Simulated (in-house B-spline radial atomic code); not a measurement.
**Am³⁷⁺: binding energies from hole states**

Aim: binding energies of the shells of Am³⁷⁺, from runs with electrons taken out, set against the orbital energies of the parent.

Program: in-house B-spline radial atomic code version 1. Level of theory: Dirac-Hartree-Fock, average of configuration, Fermi nucleus, basis-set limit. These are calculated values, not measurements, unless marked.

**1. What is computed**

- element: americium (Z = 95)
- charge: +37
- electrons: 58
- configuration: [Kr] 4d10 4f12
- Hamiltonian: Dirac-Coulomb
- nucleus: Fermi, rms radius 5.905 fm

Outer shells as boxes (Hund's rule):

[Kr] 4d10 4f12
```
[Kr] core
4d [↑↓][↑↓][↑↓][↑↓][↑↓]
4f [↑↓][↑↓][↑↓][↑↓][↑↓][↑ ][↑ ]
```

The boxes draw the filling by Hund's rule, which heavy ions in jj coupling don't follow; these runs average over all states of the configuration.

Input settings:

```ini
Z = 95
electrons = 58.0
configuration = [Kr] 4d10 4f12
hamiltonian = dirac
method = hf
spin_polarised = False
nucleus = fermi
rms_radius = 5.9048
mass_number = 243
atomic_mass = 243.061379889
speed_of_light = 137.035999084
```

This reference run was done before. Its total energy is -29773.075747 hartree, and its levels are (the highest eight at most):

```csv
orbital,occupation,energy (eV),<r> (bohr)
3d5/2,6,-5194.79,0.1346
4s1/2,2,-2839.59,0.2992
4p1/2,2,-2662.04,0.2964
4p3/2,4,-2364.89,0.3289
4d3/2,4,-2082.88,0.3216
4d5/2,6,-2027.07,0.3311
4f5/2,5.14286,-1665.59,0.3100
4f7/2,6.85714,-1650.29,0.3144
```

**2. The 1s hole**

Changes to the settings of step 1:

```diff
@@ -1,4 +1,4 @@
 Z = 95
-electrons = 58.0
-configuration = [Kr] 4d10 4f12
+electrons = 57.0
+configuration = 1s1 2s2 2p6 3s2 3p6 3d10 4s2 4p6 4d10 4f12
 hamiltonian = dirac
```

From the run's result record (rounded, not every field):

```text
{
  "status": "converged",
  "scf [iteration, energy, orbital gradient]": [
    [1, -24900.7099267, 6.64],
    [2, -25078.3630419, 2.14],
    [3, -25098.6474832, 0.751],
    [4, -25101.0986561, 0.261],
    [5, -25101.373362, 0.083],
    [6, -25101.4099348, 0.0027],
    [7, -25101.4099583, 4.5e-05],
    [8, -25101.4099583, 2.4e-06],
    [9, -25101.4099583, 1.14e-07]
  ],
  "energy [hartree]": {"total": -25101.4099583, "kinetic": 30721.0996799, "nuclear": -63084.3452669, "coulomb": 7626.84729097, "exact_exchange": -365.011662278},
  "breit [hartree]": {"gaunt": 24.83606, "retardation": -3.286884, "frequency_dependence": -0.6446669},
  "qed [hartree]": {"self_energy": 24.57601, "uehling": -6.226701, "wichmann_kroll": 0.3435258},
  "total_with_corrections [hartree]": -25061.7780738,
  "orbitals [hartree, bohr; first row names the columns]": [
    ["name", "occ", "eps", "<r>"],
    ["1s1/2", 1.0, -4742.615, 0.012992],
    ["2s1/2", 2.0, -948.3445, 0.05328],
    ["2p1/2", 2.0, -922.66354, 0.042778],
    ["2p3/2", 4.0, -750.72356, 0.0534],
    ["3s1/2", 2.0, -281.56397, 0.13834],
    ["3p1/2", 2.0, -268.4622, 0.12928],
    ["3p3/2", 4.0, -227.81471, 0.14806],
    ["3d3/2", 4.0, -205.61209, 0.12732],
    ["3d5/2", 6.0, -197.48132, 0.13287],
    ["4s1/2", 2.0, -108.10048, 0.29548],
    ["4p1/2", 2.0, -101.82174, 0.29164],
    ["4p3/2", 4.0, -90.385584, 0.32401],
    ["4d3/2", 4.0, -79.896802, 0.31615],
    ["4d5/2", 6.0, -77.723826, 0.32571],
    ["4f5/2", 5.1429, -64.183872, 0.30416],
    ["4f7/2", 6.8571, -63.58277, 0.30856]
  ],
  "sum_r [bohr^k]": {"-1": 664.1642, "1": 12.22193, "2": 3.75938},
  "energy_minus_base [hartree]": 4671.66579,
  "energy_minus_base_with_corrections [hartree]": 4641.38386
}
```

Run time: 0.62 s. Hardware: 1 thread, shared host.

energy_minus_base is the energy less that of the reference run.

**3. The 2s hole**

Changes to the settings of step 2:

```diff
@@ -2,3 +2,3 @@
 electrons = 57.0
-configuration = 1s1 2s2 2p6 3s2 3p6 3d10 4s2 4p6 4d10 4f12
+configuration = 1s2 2s1 2p6 3s2 3p6 3d10 4s2 4p6 4d10 4f12
 hamiltonian = dirac
```

Results of the run:

```text
{
  "status": "converged",
  "scf [iteration, energy, orbital gradient]": [
    [1, -28647.7637338, 6.64],
    [2, -28823.2135546, 2.13],
    [3, -28842.9766079, 0.751],
    [4, -28845.3700957, 0.262],
    [5, -28845.63941, 0.0872],
    [6, -28845.6750703, 0.00284],
    [7, -28845.6750967, 6.19e-05],
    [8, -28845.6750967, 1.69e-06],
    [9, -28845.6750967, 1.04e-07]
  ],
  "energy [hartree]": {"total": -28845.6750967, "kinetic": 35724.0965395, "nuclear": -71948.778904, "coulomb": 7792.29339245, "exact_exchange": -413.286124603},
  "breit [hartree]": {"gaunt": 43.93509, "retardation": -4.616023, "frequency_dependence": -1.211636},
  "qed [hartree]": {"self_energy": 36.4939, "uehling": -9.550568, "wichmann_kroll": 0.5291047},
  "total_with_corrections [hartree]": -28780.0589133,
  "orbitals [hartree, bohr; first row names the columns]": [
    ["name", "occ", "eps", "<r>"],
    ["1s1/2", 2.0, -4694.0468, 0.013015],
    ["2s1/2", 1.0, -942.72618, 0.053718],
    ["2p1/2", 2.0, -911.31266, 0.043189],
    ["2p3/2", 4.0, -744.18466, 0.053738],
    ["3s1/2", 2.0, -280.066, 0.13882],
    ["3p1/2", 2.0, -266.60399, 0.13003],
    ["3p3/2", 4.0, -226.79347, 0.14861],
    ["3d3/2", 4.0, -205.35237, 0.12761],
    ["3d5/2", 6.0, -197.31968, 0.1331],
    ["4s1/2", 2.0, -107.70234, 0.29641],
    ["4p1/2", 2.0, -101.33102, 0.29291],
    ["4p3/2", 4.0, -90.110195, 0.32493],
    ["4d3/2", 4.0, -79.820601, 0.31654],
    ["4d5/2", 6.0, -77.674578, 0.32601],
    ["4f5/2", 5.1429, -64.245088, 0.30389],
    ["4f7/2", 6.8571, -63.641971, 0.30828]
  ],
  "sum_r [bohr^k]": {"-1": 757.5358, "1": 12.19956, "2": 3.764363},
  "energy_minus_base [hartree]": 927.40065,
  "energy_minus_base_with_corrections [hartree]": 923.103023
}
```

Run time: 0.65 s. Hardware: 1 thread, shared host.

Radial density 4πr²n(r) and radial functions P(r) = rR(r):

```csv
r (bohr),4πr²n,2s1/2,4f7/2
0.00109,28.30,1.3294,0.0000
0.00157,43.96,1.6358,0.0000
0.00227,65.78,1.9608,0.0000
0.00327,92.51,2.2481,0.0000
0.00472,120.2,2.4089,0.0000
0.00680,140.1,2.2940,0.0001
0.00981,143.6,1.7115,0.0004
0.0141,133.6,0.5141,0.0016
0.0204,132.6,-1.2997,0.0060
0.0294,155.8,-3.2111,0.0208
0.0424,166.5,-4.3162,0.0669
0.0611,141.8,-3.8472,0.1933
0.0881,158.5,-2.1839,0.4843
0.127,173.4,-0.7005,1.0021
0.183,114.2,-0.1070,1.6202
0.264,122.6,-0.0047,1.9106
0.381,80.03,0.0019,1.4986
0.549,13.26,0.0006,0.6826
0.791,0.3926,0.0001,0.1414
1.14,0.001166,0.0000,0.0091
```

Clear maxima of the radial density (full grid of the record): 0.0082, 0.042, 0.11, 0.26 bohr.

X-ray form factor of the spherical density:

```csv
sinθ/λ (1/Å),f (electrons)
0,57.000
0.1,56.724
0.2,55.906
0.3,54.579
0.4,52.798
0.6,48.155
0.8,42.628
1,36.885
1.4,26.771
1.8,19.921
2.5,14.179
4,8.701
6,5.002
```

**4. The 2p1/2 hole**

In configurations, a minus sign after the shell means j = l − 1/2 and a plus sign j = l + 1/2; the count of electrons follows.

Changes to the settings of step 3:

```diff
@@ -2,3 +2,3 @@
 electrons = 57.0
-configuration = 1s2 2s1 2p6 3s2 3p6 3d10 4s2 4p6 4d10 4f12
+configuration = 1s2 2s2 2p-1 2p+4 3s2 3p6 3d10 4s2 4p6 4d10 4f12
 hamiltonian = dirac
```

Results of the run:

```text
{
  "status": "converged",
  "scf [iteration, energy, orbital gradient]": [
    [1, -28678.7280498, 6.64],
    [2, -28854.5816906, 2.13],
    [3, -28874.4780148, 0.752],
    [4, -28876.8862704, 0.262],
    [5, -28877.1569308, 0.0822],
    [6, -28877.1928272, 0.00282],
    [7, -28877.1928534, 5.66e-05],
    [8, -28877.1928534, 1.67e-06],
    [9, -28877.1928534, 9.33e-08]
  ],
  "energy [hartree]": {"total": -28877.1928534, "kinetic": 35775.2511761, "nuclear": -72003.2459562, "coulomb": 7765.15716954, "exact_exchange": -414.355242861},
  "breit [hartree]": {"gaunt": 42.08709, "retardation": -4.428144, "frequency_dependence": -1.188159},
  "qed [hartree]": {"self_energy": 38.6392, "uehling": -10.10483, "wichmann_kroll": 0.5565308},
  "total_with_corrections [hartree]": -28811.5913264,
  "orbitals [hartree, bohr; first row names the columns]": [
    ["name", "occ", "eps", "<r>"],
    ["1s1/2", 2.0, -4699.5972, 0.013004],
    ["2s1/2", 2.0, -942.6183, 0.05354],
    ["2p1/2", 1.0, -915.27766, 0.043321],
    ["2p3/2", 4.0, -746.69092, 0.053647],
    ["3s1/2", 2.0, -280.5684, 0.13874],
    ["3p1/2", 2.0, -266.53133, 0.1299],
    ["3p3/2", 4.0, -227.10017, 0.14845],
    ["3d3/2", 4.0, -205.2971, 0.12761],
    ["3d5/2", 6.0, -197.48079, 0.13296],
    ["4s1/2", 2.0, -107.8271, 0.29614],
    ["4p1/2", 2.0, -101.3239, 0.29288],
    ["4p3/2", 4.0, -90.190765, 0.32466],
    ["4d3/2", 4.0, -79.809546, 0.31656],
    ["4d5/2", 6.0, -77.717547, 0.32581],
    ["4f5/2", 5.1429, -64.229846, 0.30396],
    ["4f7/2", 6.8571, -63.628822, 0.30833]
  ],
  "sum_r [bohr^k]": {"-1": 758.1212, "1": 12.20554, "2": 3.763354},
  "energy_minus_base [hartree]": 895.882894,
  "energy_minus_base_with_corrections [hartree]": 891.57061
}
```

Run time: 0.65 s. Hardware: 1 thread, shared host.

**5. The 2p3/2 hole**

Changes to the settings of step 4:

```diff
@@ -2,3 +2,3 @@
 electrons = 57.0
-configuration = 1s2 2s2 2p-1 2p+4 3s2 3p6 3d10 4s2 4p6 4d10 4f12
+configuration = 1s2 2s2 2p-2 2p+3 3s2 3p6 3d10 4s2 4p6 4d10 4f12
 hamiltonian = dirac
```

Results of the run:

```text
{
  "status": "converged",
  "scf [iteration, energy, orbital gradient]": [
    [1, -28844.6384815, 6.64],
    [2, -29020.0005181, 2.15],
    [3, -29039.7597529, 0.751],
    [4, -29042.1527973, 0.262],
    [5, -29042.422027, 0.0858],
    [6, -29042.4576828, 0.00287],
    [7, -29042.4577098, 6.1e-05],
    [8, -29042.4577098, 1.78e-06],
    [9, -29042.4577098, 9.32e-08]
  ],
  "energy [hartree]": {"total": -29042.4577098, "kinetic": 36418.3467561, "nuclear": -72838.2144848, "coulomb": 7795.57902864, "exact_exchange": -418.169009799},
  "breit [hartree]": {"gaunt": 43.80051, "retardation": -4.422578, "frequency_dependence": -0.9285809},
  "qed [hartree]": {"self_energy": 38.66536, "uehling": -10.20951, "wichmann_kroll": 0.5633911},
  "total_with_corrections [hartree]": -28974.9503365,
  "orbitals [hartree, bohr; first row names the columns]": [
    ["name", "occ", "eps", "<r>"],
    ["1s1/2", 2.0, -4693.2337, 0.01301],
    ["2s1/2", 2.0, -940.98469, 0.053593],
    ["2p1/2", 2.0, -912.1766, 0.043197],
    ["2p3/2", 3.0, -745.36778, 0.053935],
    ["3s1/2", 2.0, -280.30289, 0.13885],
    ["3p1/2", 2.0, -266.63414, 0.13002],
    ["3p3/2", 4.0, -226.68531, 0.1485],
    ["3d3/2", 4.0, -205.41281, 0.12757],
    ["3d5/2", 6.0, -197.21171, 0.13316],
    ["4s1/2", 2.0, -107.75711, 0.29631],
    ["4p1/2", 2.0, -101.33862, 0.29289],
    ["4p3/2", 4.0, -90.085601, 0.32498],
    ["4d3/2", 4.0, -79.837829, 0.31648],
    ["4d5/2", 6.0, -77.652275, 0.32609],
    ["4f5/2", 5.1429, -64.247201, 0.30388],
    ["4f7/2", 6.8571, -63.642317, 0.30828]
  ],
  "sum_r [bohr^k]": {"-1": 766.9118, "1": 12.19997, "2": 3.764666},
  "energy_minus_base [hartree]": 730.618037,
  "energy_minus_base_with_corrections [hartree]": 728.2116
}
```

It took 0.62 s on 1 thread, shared host.

**6. The 3s hole**

Changes to the settings of step 5:

```diff
@@ -2,3 +2,3 @@
 electrons = 57.0
-configuration = 1s2 2s2 2p-2 2p+3 3s2 3p6 3d10 4s2 4p6 4d10 4f12
+configuration = 1s2 2s2 2p6 3s1 3p6 3d10 4s2 4p6 4d10 4f12
 hamiltonian = dirac
```

Results of the run:

```text
{
  "status": "converged",
  "scf [iteration, energy, orbital gradient]": [
    [1, -29308.3477486, 7.74],
    [2, -29478.6876111, 2.81],
    [3, -29497.2150106, 0.885],
    [4, -29499.4790518, 0.3],
    [5, -29499.7373549, 0.112],
    [6, -29499.7708373, 0.00312],
    [7, -29499.7708645, 6.68e-05],
    [8, -29499.7708645, 1.35e-06],
    [9, -29499.7708645, 9.27e-08]
  ],
  "energy [hartree]": {"total": -29499.7708646, "kinetic": 36756.083322, "nuclear": -73736.7869342, "coulomb": 7909.68632506, "exact_exchange": -428.753577428},
  "breit [hartree]": {"gaunt": 46.08345, "retardation": -4.815048, "frequency_dependence": -1.179703},
  "qed [hartree]": {"self_energy": 38.32281, "uehling": -10.03989, "wichmann_kroll": 0.554791},
  "total_with_corrections [hartree]": -29430.8069985,
  "orbitals [hartree, bohr; first row names the columns]": [
    ["name", "occ", "eps", "<r>"],
    ["1s1/2", 2.0, -4682.3587, 0.013014],
    ["2s1/2", 2.0, -935.07787, 0.053761],
    ["2p1/2", 2.0, -904.27478, 0.043347],
    ["2p3/2", 4.0, -738.51158, 0.053931],
    ["3s1/2", 1.0, -279.04466, 0.13974],
    ["3p1/2", 2.0, -264.31094, 0.13072],
    ["3p3/2", 4.0, -224.97732, 0.14942],
    ["3d3/2", 4.0, -203.56003, 0.12852],
    ["3d5/2", 6.0, -195.73661, 0.13399],
    ["4s1/2", 2.0, -107.34232, 0.29702],
    ["4p1/2", 2.0, -100.94696, 0.29396],
    ["4p3/2", 4.0, -89.792888, 0.32599],
    ["4d3/2", 4.0, -79.519721, 0.31782],
    ["4d5/2", 6.0, -77.409537, 0.3272],
    ["4f5/2", 5.1429, -64.244229, 0.30437],
    ["4f7/2", 6.8571, -63.648718, 0.30869]
  ],
  "sum_r [bohr^k]": {"-1": 776.3669, "1": 12.15527, "2": 3.768237},
  "energy_minus_base [hartree]": 273.304882,
  "energy_minus_base_with_corrections [hartree]": 272.354938
}
```

Run time: 0.63 s. Hardware: 1 thread, shared host.

**7. The 3p1/2 hole**

Changes to the settings of step 6:

```diff
@@ -2,3 +2,3 @@
 electrons = 57.0
-configuration = 1s2 2s2 2p6 3s1 3p6 3d10 4s2 4p6 4d10 4f12
+configuration = 1s2 2s2 2p6 3s2 3p-1 3p+4 3d10 4s2 4p6 4d10 4f12
 hamiltonian = dirac
```

Results of the run:

```text
{
  "status": "converged",
  "scf [iteration, energy, orbital gradient]": [
    [1, -29321.8960477, 7.38],
    [2, -29492.8252597, 2.79],
    [3, -29511.4630174, 0.885],
    [4, -29513.7413252, 0.288],
    [5, -29514.0011925, 0.11],
    [6, -29514.0348875, 0.00306],
    [7, -29514.0349151, 6.84e-05],
    [8, -29514.0349151, 1.3e-06],
    [9, -29514.0349151, 9.08e-08]
  ],
  "energy [hartree]": {"total": -29514.0349151, "kinetic": 36777.5291575, "nuclear": -73762.6544747, "coulomb": 7900.41182155, "exact_exchange": -429.321419548},
  "breit [hartree]": {"gaunt": 45.71308, "retardation": -4.780718, "frequency_dependence": -1.188239},
  "qed [hartree]": {"self_energy": 38.81426, "uehling": -10.16857, "wichmann_kroll": 0.5610458},
  "total_with_corrections [hartree]": -29445.0457659,
  "orbitals [hartree, bohr; first row names the columns]": [
    ["name", "occ", "eps", "<r>"],
    ["1s1/2", 2.0, -4683.4427, 0.013013],
    ["2s1/2", 2.0, -935.82043, 0.05371],
    ["2p1/2", 2.0, -904.43313, 0.043382],
    ["2p3/2", 4.0, -739.044, 0.053918],
    ["3s1/2", 2.0, -278.51858, 0.1394],
    ["3p1/2", 1.0, -265.1793, 0.13108],
    ["3p3/2", 4.0, -225.48715, 0.14929],
    ["3d3/2", 4.0, -203.37628, 0.12846],
    ["3d5/2", 6.0, -196.00924, 0.13391],
    ["4s1/2", 2.0, -107.45724, 0.29706],
    ["4p1/2", 2.0, -100.86537, 0.29376],
    ["4p3/2", 4.0, -89.84352, 0.32586],
    ["4d3/2", 4.0, -79.530958, 0.31775],
    ["4d5/2", 6.0, -77.440368, 0.32706],
    ["4f5/2", 5.1429, -64.216558, 0.30449],
    ["4f7/2", 6.8571, -63.672045, 0.30849]
  ],
  "sum_r [bohr^k]": {"-1": 776.6421, "1": 12.16, "2": 3.76831},
  "energy_minus_base [hartree]": 259.040832,
  "energy_minus_base_with_corrections [hartree]": 258.116171
}
```

Run time: 0.63 s. Hardware: 1 thread, shared host.

**8. The 3p3/2 hole**

Changes to the settings of step 7:

```diff
@@ -2,3 +2,3 @@
 electrons = 57.0
-configuration = 1s2 2s2 2p6 3s2 3p-1 3p+4 3d10 4s2 4p6 4d10 4f12
+configuration = 1s2 2s2 2p6 3s2 3p-2 3p+3 3d10 4s2 4p6 4d10 4f12
 hamiltonian = dirac
```

Results of the run:

```text
{
  "status": "converged",
  "scf [iteration, energy, orbital gradient]": [
    [1, -29362.8147396, 7.03],
    [2, -29532.1699152, 2.69],
    [3, -29550.4208465, 0.926],
    [4, -29552.6586704, 0.309],
    [5, -29552.9152117, 0.104],
    [6, -29552.948209, 0.00309],
    [7, -29552.9482373, 6.8e-05],
    [8, -29552.9482373, 1.31e-06],
    [9, -29552.9482373, 9.52e-08]
  ],
  "energy [hartree]": {"total": -29552.9482373, "kinetic": 36930.2666171, "nuclear": -73969.4955708, "coulomb": 7917.1442393, "exact_exchange": -430.863522975},
  "breit [hartree]": {"gaunt": 46.07703, "retardation": -4.780196, "frequency_dependence": -1.116299},
  "qed [hartree]": {"self_energy": 38.82775, "uehling": -10.19697, "wichmann_kroll": 0.5628782},
  "total_with_corrections [hartree]": -29483.5360526,
  "orbitals [hartree, bohr; first row names the columns]": [
    ["name", "occ", "eps", "<r>"],
    ["1s1/2", 2.0, -4681.8482, 0.013014],
    ["2s1/2", 2.0, -935.0412, 0.053727],
    ["2p1/2", 2.0, -904.0394, 0.043347],
    ["2p3/2", 4.0, -738.11962, 0.053978],
    ["3s1/2", 2.0, -278.21511, 0.13944],
    ["3p1/2", 2.0, -264.51477, 0.13075],
    ["3p3/2", 3.0, -225.30127, 0.14988],
    ["3d3/2", 4.0, -203.4536, 0.12859],
    ["3d5/2", 6.0, -195.4496, 0.13403],
    ["4s1/2", 2.0, -107.40217, 0.29723],
    ["4p1/2", 2.0, -100.93507, 0.29402],
    ["4p3/2", 4.0, -89.744039, 0.32572],
    ["4d3/2", 4.0, -79.498369, 0.31792],
    ["4d5/2", 6.0, -77.378387, 0.32737],
    ["4f5/2", 5.1429, -64.2364, 0.30447],
    ["4f7/2", 6.8571, -63.609995, 0.30898]
  ],
  "sum_r [bohr^k]": {"-1": 778.8197, "1": 12.15049, "2": 3.768021},
  "energy_minus_base [hartree]": 220.12751,
  "energy_minus_base_with_corrections [hartree]": 219.625884
}
```

Wall time 0.66 s (1 thread, shared host).

**9. The 3d3/2 hole**

Changes to the settings of step 8:

```diff
@@ -2,3 +2,3 @@
 electrons = 57.0
-configuration = 1s2 2s2 2p6 3s2 3p-2 3p+3 3d10 4s2 4p6 4d10 4f12
+configuration = 1s2 2s2 2p6 3s2 3p6 3d-3 3d+6 4s2 4p6 4d10 4f12
 hamiltonian = dirac
```

Results of the run:

```text
{
  "status": "converged",
  "scf [iteration, energy, orbital gradient]": [
    [1, -29383.3301317, 6.63],
    [2, -29554.1361254, 2.62],
    [3, -29572.6375275, 0.867],
    [4, -29574.905858, 0.285],
    [5, -29575.1654357, 0.102],
    [6, -29575.1989271, 0.00288],
    [7, -29575.1989535, 5.61e-05],
    [8, -29575.1989535, 1.17e-06],
    [9, -29575.1989535, 9.9e-08]
  ],
  "energy [hartree]": {"total": -29575.1989535, "kinetic": 36956.0323784, "nuclear": -74003.286334, "coulomb": 7903.58680048, "exact_exchange": -431.531798353},
  "breit [hartree]": {"gaunt": 46.2175, "retardation": -4.824896, "frequency_dependence": -1.171827},
  "qed [hartree]": {"self_energy": 38.92257, "uehling": -10.19782, "wichmann_kroll": 0.5629938},
  "total_with_corrections [hartree]": -29505.6521802,
  "orbitals [hartree, bohr; first row names the columns]": [
    ["name", "occ", "eps", "<r>"],
    ["1s1/2", 2.0, -4681.7617, 0.013015],
    ["2s1/2", 2.0, -935.71315, 0.053728],
    ["2p1/2", 2.0, -904.35516, 0.043344],
    ["2p3/2", 4.0, -738.96536, 0.053938],
    ["3s1/2", 2.0, -278.92436, 0.13935],
    ["3p1/2", 2.0, -264.53031, 0.1307],
    ["3p3/2", 4.0, -225.5826, 0.14926],
    ["3d3/2", 3.0, -203.89933, 0.12908],
    ["3d5/2", 6.0, -196.1528, 0.13385],
    ["4s1/2", 2.0, -107.48101, 0.29703],
    ["4p1/2", 2.0, -100.96655, 0.2939],
    ["4p3/2", 4.0, -89.850751, 0.32584],
    ["4d3/2", 4.0, -79.495279, 0.3173],
    ["4d5/2", 6.0, -77.462824, 0.32698],
    ["4f5/2", 5.1429, -64.176848, 0.30472],
    ["4f7/2", 6.8571, -63.679506, 0.30842]
  ],
  "sum_r [bohr^k]": {"-1": 779.1754, "1": 12.16173, "2": 3.768838},
  "energy_minus_base [hartree]": 197.876793,
  "energy_minus_base_with_corrections [hartree]": 197.509756
}
```

It took 0.62 s on 1 thread, shared host.

**10. Binding energies**

| hole | ΔSCF (eV) | with Breit, QED, recoil (eV) | −ε of the parent (eV) | −ε less ΔSCF (eV) |
| --- | --- | --- | --- | --- |
| 1s | 127122.5 | 126298.5 | 127209.2 | 86.73 |
| 2s | 25235.9 | 25118.9 | 25280.6 | 44.70 |
| 2p1/2 | 24378.2 | 24260.9 | 24428.8 | 50.54 |
| 2p3/2 | 19881.1 | 19815.6 | 19925.2 | 44.06 |
| 3s | 7437.00 | 7411.16 | 7456.07 | 19.06 |
| 3p1/2 | 7048.86 | 7023.70 | 7069.43 | 20.57 |
| 3p3/2 | 5989.97 | 5976.32 | 6007.35 | 17.38 |
| 3d3/2 | 5384.50 | 5374.51 | 5405.24 | 20.73 |

Every ΔSCF value lies below −ε, since the other electrons relax into the hole: by 86.7 eV for 1s and 20.73 eV for 3d3/2. The difference of the 1s and 2p3/2 holes gives a Kα1 line at 106482.8 eV for this charge state (with Breit, QED and recoil). The spin-orbit splitting of the 2p hole is 4445.23 eV with those corrections. Values are for the free ion, measured from the vacuum level.
